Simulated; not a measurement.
TiClO under changes of volume

One of the cells (17.144 Å³/atom); the others are scaled copies at fixed shape and fractional positions:

```
Ti Cl O
1.0
     3.38000    0.00000    0.00000
     0.00000    3.79000    0.00000
     0.00000    0.00000    8.03000
Ti Cl O
2 2 2
Direct
  0.50000 0.00000 0.87800
  0.00000 0.50000 0.12200
  0.00000 0.00000 0.68000
  0.50000 0.50000 0.32000
  0.00000 0.00000 0.06500
  0.50000 0.50000 0.93500
```

- Program: an electronic-structure code
- Functional: PBE
- Potentials or basis: NC with PseudoDojo standard (PBE files)
- Cutoff: 1240 eV (not typed: the program's choice for these potentials)
- k mesh: 8 × 7 × 4
- Occupations: fermi-dirac, width 0.05 eV
- Spin: no spin polarisation

```csv
volume (Å³/atom),energy over the lowest point (meV/atom),pressure (GPa),largest force (eV/Å)
16.116,40.05,10.2,2.138
16.459,?,?,?
16.801,9.22,4.6,1.694
17.144,2.18,2.2,1.687
17.487,0.00,0.0,1.679
17.830,2.20,-1.9,1.669
18.173,8.35,-3.7,1.658
```

Problem. What does the run at 16.459 Å³/atom give?

Solution. Energy over the lowest point 21.64 meV/atom; pressure 7.2 GPa; largest force 1.844 eV/Å.

Worked out: A Birch-Murnaghan fit of order 3 (a polynomial in V^(-2/3)) to the other rows has its minimum at 17.48 Å³/atom with B0 = V·E''(V) = 104 GPa and B' = 4.3 at fixed shape and positions, which overstates the stiffness. It gives 21.62 meV/atom at 16.459 Å³/atom, against the run's 21.64, and -dE/dV = 7.2 GPa, against 7.2.

Energies are extrapolated to zero smearing.

Run times: 7 timed runs behind this (PBE single point; inputs of 6 atoms) took 25 to 35 s of wall time each (median 26 s), on 2 threads of Arm Neoverse V2. Launch command: `dft run input.yaml --threads 2 --pin off --max-ram 5120MiB --backend cpu --events-out ev --progress --plain --runs-dir out`. The hosts were shared, and the program was a development build.
